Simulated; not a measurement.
# N on W (Tungsten) (100), part 4 of 4

The task, for W (Tungsten): prepare the clean (100) slab, then find where and how strongly N adsorbs.

DFT PBE+D3(BJ), scalar-relativistic, plane waves, PAW. The steps go on from the part before.

**6. N at the hollow over W site**

Input file input.yaml:

```yaml
crystal:
  lattice:
    - [4.4681931528, 0.0, 0.0]
    - [0.0, 4.4681931528, 0.0]
    - [0.0, 0.0, 25.3189793559]
  atoms:
    - { symbol: W, position: [0.0, 0.5, 0.3357165342] }
    - { symbol: W, position: [0.5, 0.0, 0.3357165342] }
    - { symbol: W, position: [0.0, 0.0, 0.3981102357] }
    - { symbol: W, position: [0.5, 0.5, 0.3981102357] }
    - { symbol: W, position: [0.0, 0.5, 0.4598529657] }
    - { symbol: W, position: [0.5, 0.0, 0.4598529657] }
    - { symbol: W, position: [0.0, 0.0, 0.5243553536] }
    - { symbol: W, position: [0.5, 0.5, 0.5243553536] }
    - { symbol: W, position: [0.0, 0.5, 0.5803592391] }
    - { symbol: W, position: [0.5, 0.0, 0.5803592391] }
    - { symbol: "N", position: [0.0, 0.0, 0.6166956169] }
basis:
  ecutwfc: 420
kpoints:
  mp_grid: { grid: [7, 7, 1] }
hamiltonian:
  xc: pbe
  dispersion: d3bj
scf:
  occupations: { method: gaussian, width: 0.1 }
output:
  forces: true
  eigenvalues: true
  write_density: true
  write_potential: true
  elf: true
  volumetric_format: npy
relax:
  adjacent_minimum: "off"
  f_tol: 0.03
  max_steps: 70
  constraints: [{ sites: [0, 1, 2, 3] }]
efield:
  axis: 3
  dipole_correction: true
```

The run is started by

```bash
dft run input.yaml --threads 2 --pin off --max-ram 5120MiB --backend cpu --events-out ev --progress --plain --runs-dir out
```

The log of the run:

```text
[... 80 lines left out ...]
SCF 5 converged in 3 iterations: F = -104229.320860 eV  dr2 = 5.04e-9
relax step   5: F+E_penalty+E_count = -104229.32085979 eV  Δ(F+E_penalty+E_count) = -5.501e-8 eV  max|allowed force component| = 2.358e-2 eV/Å  Δτ_max = 0.0000 Å  (3 SCF iters, accepted)
WARN: The output density's exchange-correlation potential varies sharply where the density is thin. Do not read a vacuum level from v_tot or v_xc, or from such a field of the output density. On a cell that repeats whose density bears no net charge and no dipole along the vacuum's axis use v_es (v_loc + v_h of the components); under efield.dipole_correction with no amplitude use v_es + v_field, which holds any external_charges[].barrier, or the levels of the report's work_function block, which leave it out; under a non-zero efield.amplitude the vacuum is tilted and has no level; on a cell that repeats and bears such a dipole with no correction it is tilted too, and efield.dipole_correction with no amplitude gives each side of its ramp a level where efield: is served; in a cell that repeats whose density bears a net charge (total_charge, or a fill off its count) it is curved and has none; of a slab under crystal.periodic whose density bears no net charge use v_es, which has a level on each side, short of where the two are joined; of another it falls or rises all the way out and has none; of a slab beside external_charges read slab_vacuum_level instead, which it has where they leave it neutral. The grid or the basis barely resolves most such structure, and the values can differ between equally converged runs; as a rule a tighter scf.convergence.dr2_threshold does not remove it. Where the density itself ripples (under the LDA too) a higher basis.ecutwfc lessens it. The files hold the spikes' plane waves up to the density's cutoff. Files: v_tot_of_output_density and the like, and their columns of v_z.tsv (output.write_potential); v_xc_of_output_density and the like, and their columns of v_comp_z.tsv (output.write_potential_components). Measured: with its Gaussian average of σ = 0.25 Å subtracted twice, the exchange-correlation potential is over 0.1 eV at 14 of the grid points where the equally averaged density (valence and model cores) is under 1e-3 e/Å³, and 0.124 eV at the most among them, at an averaged density of 2.3e-8 e/Å³. See output.write_potential in the manual, Limitations
SCF converged after 3 iterations
Free energy (F): -104229.320860 eV
Harris-Foulkes:  -104229.320860 eV  (|F-HF|=4.77e-9)
Internal energy: -104229.271441 eV  (E = F + TS)
E sigma→0 (E₀):  -104229.296150 eV
Entropy (-TS):   -0.049419 eV (-4.493 meV/atom)
Fermi energy:    4.797813 eV
Dipole field:    D = 0.039468 V/Å  (p = 0.110253 e·Å, saw-weighted, corrected)
Work function:   Φ+ = 3.2932 eV   Φ− = 4.2924 eV
Levels:          The Fermi level and band energies are counted from a zero that moves with the ramp; work functions are not
--- Per-component energies (eV) ---
  E_band       = -3327.186372
  E_kinetic    = 4606.449930
  E_local      = -192939.622136  (includes V_loc(G=0)·N_el)
  E_nonlocal   = 57.735684
  E_hartree    = 94330.609330
  E_xc         = -2715.767453
  E_vxc        = -2446.135639  (∫ρ·V_xc dr)
  E_paw        = -85751.879016  (= ΣΔE_a)
  E_vpaw       = -1268.397973  (= ΣTr[D̂ρ^β])
  E_aug_tail   = -0.000513  (compensation charges beyond the density's cutoff)
  E_efield     = 0.002176  (sawtooth field / dipole correction)
  E_vefield    = 1.564412  (∫n·V_field dr)
  E_ewald      = 78188.124000
  E_disp       = -4.923442  (pairwise vdW)
  E_smearing   = -0.049419  (= −TS)
  E_closure    = 0.000000  (closes the sum)
  Σ components = -104229.320860   (vs F -104229.320860, Δ=0.00e0)
--- Forces (eV/Å), atoms counted from 1 ---
  atom   1  W      0.00000000     0.00000000     1.44398586
  atom   2  W      0.00000000     0.00000000     1.44398586
  atom   3  W      0.00000000     0.00000000    -1.78232179
  atom   4  W      0.00000000     0.00000000    -1.01988239
  atom   5  W      0.00000000     0.00000000    -0.02357926
  atom   6  W      0.00000000     0.00000000    -0.02357926
  atom   7  W      0.00000000     0.00000000    -0.02164434
  atom   8  W     -0.00000000     0.00000000     0.00207129
  atom   9  W      0.00000000     0.00000000    -0.01230588
  atom  10  W     -0.00000000     0.00000000    -0.01230588
  atom  11  N     -0.00000000     0.00000000     0.00557198
  max |Σ_I F_I| component: 3.82e-6 eV/Å
--- Band table (eV; the first three rows and the last of 10) ---
  k-point 0: bands = ["-69.8425", "-69.8175", "-69.3691", "-69.2878", "-69.2838", "-69.2521", "-69.1180", "-69.0556", "-69.0469", "-69.0027", "-34.4095", "-34.4095", "-34.2159", "-34.0945", "-34.0842", "-34.0842", "-33.9778", "-33.9778", "-33.8725", "-33.7330", "-33.7330", "-33.6608", "-33.6096", "-33.6063", "-33.6063", "-33.5800", "-33.4014", "-33.3961", "-33.3933", "-33.3933", "-33.2906", "-33.2906", "-33.2667", "-33.1783", "-33.1783", "-33.0215", "-32.9598", "-32.9598", "-32.9021", "-32.9021", "-11.2508", "-4.0540", "-2.0798", "-1.0081", "-0.9408", "-0.7758", "-0.5751", "0.1481", "0.1481", "0.2403", "0.3784", "0.4384", "0.6573", "0.7334", "1.1796", "1.1796", "1.4641", "1.4641", "2.0390", "2.0976", "2.2960", "2.2960", "3.4403", "3.4403", "3.7892", "3.8396", "3.8396", "3.8901", "3.8901", "4.1820", "4.5414", "4.7080", "4.7080", "4.7912", "4.9274", "6.1023", "6.1543", "6.2583", "6.3188", "6.3188", "6.5609", "6.7244", "6.9047", "6.9047", "7.2943", "7.3594", "7.6073"]
[... 3 lines left out ...]
--- Relaxed structure (5 steps of the walk, 5 accepted, 0 SCFs on fresh bases) ---
  F+E_penalty+E_count = -104229.32085979 eV   max|allowed force component| = 2.358e-2 eV/Å
  atoms:
    - { symbol: W, position: [0.0, 0.5, 0.3357165342000001] }
    - { symbol: W, position: [0.5, 0.0, 0.3357165342000001] }
    - { symbol: W, position: [0.0, 0.0, 0.3981102357] }
    - { symbol: W, position: [0.5, 0.5, 0.3981102357] }
    - { symbol: W, position: [-2.9633384043312677e-35, 0.5, 0.4601152400246614] }
    - { symbol: W, position: [0.5, 0.0, 0.4601152400246614] }
    - { symbol: W, position: [-1.0775776015750065e-35, 0.0, 0.5202243461813576] }
    - { symbol: W, position: [0.5, 0.5, 0.5258218969605662] }
    - { symbol: W, position: [-1.0775776015750065e-34, 0.5, 0.5855271840892633] }
    - { symbol: W, position: [0.5, 0.0, 0.5855271840892633] }
    - { symbol: N, position: [-5.387888007875032e-36, 0.0, 0.6037825437709625] }
```

It took 1.7 min on 2 threads of Intel Xeon Platinum 8375C at 2.90GHz (Ice Lake), shared host; peak memory 1 GiB.

Over 5 steps the energy fell by 0.959 eV, and no atom moved more than 0.33 Å.

Read from this run: work function 3.29 eV (top face), 4.29 eV (bottom face); dipole along +c 0.110 e·Å per cell.

Density in a lattice plane of the grid's cell (edges 4.47 and 25.32 Å, at 0.000 of the third edge), which holds W and N.

Ten even steps from ' ' (0.00 e/Å³) to '@' (5.12 e/Å³):
```
            
            
            
            
            
            
            
**..--@@--..
==..  ..  ..
%%::  ..  ::
    --@@--  
##==      ==
    --@@--  
      ..    
            
            
            
            
            
            
```
Columns run along the first of these edges and rows up along the second, over one cell in 6 and 20 even steps from the bottom left corner. Atoms in the plane (fractional): W at (0.50, 0.34), W at (0.00, 0.40), W at (0.50, 0.46), W at (1.00, 0.52), W at (0.50, 0.59), N at (1.00, 0.60).

ELF in the same plane.

Ten even steps from ' ' (0.00) to '@' (0.77):
```
            
            
            
            
            
            
%%==      ==
  @@******@@
**--==--==--
%%++--::--++
--++##--##++
  ##++==++##
..++******++
----::++::--
......  ....
            
            
            
            
            
```
Columns run along the first of these edges and rows up along the second, over one cell in 6 and 20 even steps from the bottom left corner. Atoms in the plane (fractional): W at (0.50, 0.34), W at (0.00, 0.40), W at (0.50, 0.46), W at (1.00, 0.52), W at (0.50, 0.59), N at (1.00, 0.60).

Both are smooth fields of the valence electrons: close to the nuclei they are not physical.

Outside the cores ELF peaks at 0.85 beside N, off the lines to its neighbours, 0.7 Å from N; 0.78 in the shell around N, 0.6 Å from N; 0.52 between the atoms, 1.7 Å from W.

**7. N: energies by site**

E_ads = E(slab + N) − E(slab) − E(free N), negative where bound. The free N was computed alone in a box, spin-polarised where it has unpaired electrons: -378.730 eV. Places are fractions of a and b; there is one adsorbate per 20.0 Å². Heights count from the highest slab atom, and bonded means within 1.25 times the sum of covalent radii.

```csv
start,ends at,E_ads (eV),height (Å),shortest contact (Å),"Δφ, top (eV)",Δ dipole (e·Å)
"top (W) at (0.50, 0.00)","(0.50, 0.00), 1 bonded",-5.69,1.71,N–W 1.71,+3.03,-0.341
"bridge (W-W) at (0.75, 0.25)","(0.75, 0.25), 2 bonded",-7.25,1.27,N–W 1.89,+1.16,-0.127
"hollow over W at (0.00, 0.00)","(0.00, 0.00), 5 bonded",-8.00,0.46,N–W 2.12,-0.82,+0.098
```

**8. Summary of results**

This closing draws on all 4 parts.

| quantity | value |
| --- | --- |
| clean slab: work function | 4.11 eV (top face), 4.23 eV (bottom face) |
| clean slab: dipole along +c | 0.012 e·Å per cell |
| N: lowest end | E_ads -8.00 eV, from the hollow over W start, 5 bonded, 0.46 Å high |

**Reading.** N binds with 8.00 eV at best, a strong chemical bond when counted from the free atom, not from the element's molecule or solid; the ends span 2.31 eV. It lowers the work function by 0.82 eV, as a dipole layer with its positive end outwards does. The slab runs have no spin polarisation, while the free adsorbate has its spin; a moment that survived on the surface would lower E_ads. A start on a symmetric site keeps its symmetry, so an end may be a saddle point and not a minimum. Spin-orbit coupling is left out for W. Spin polarisation is off in the runs that give these values; a magnetic solution could lie lower.
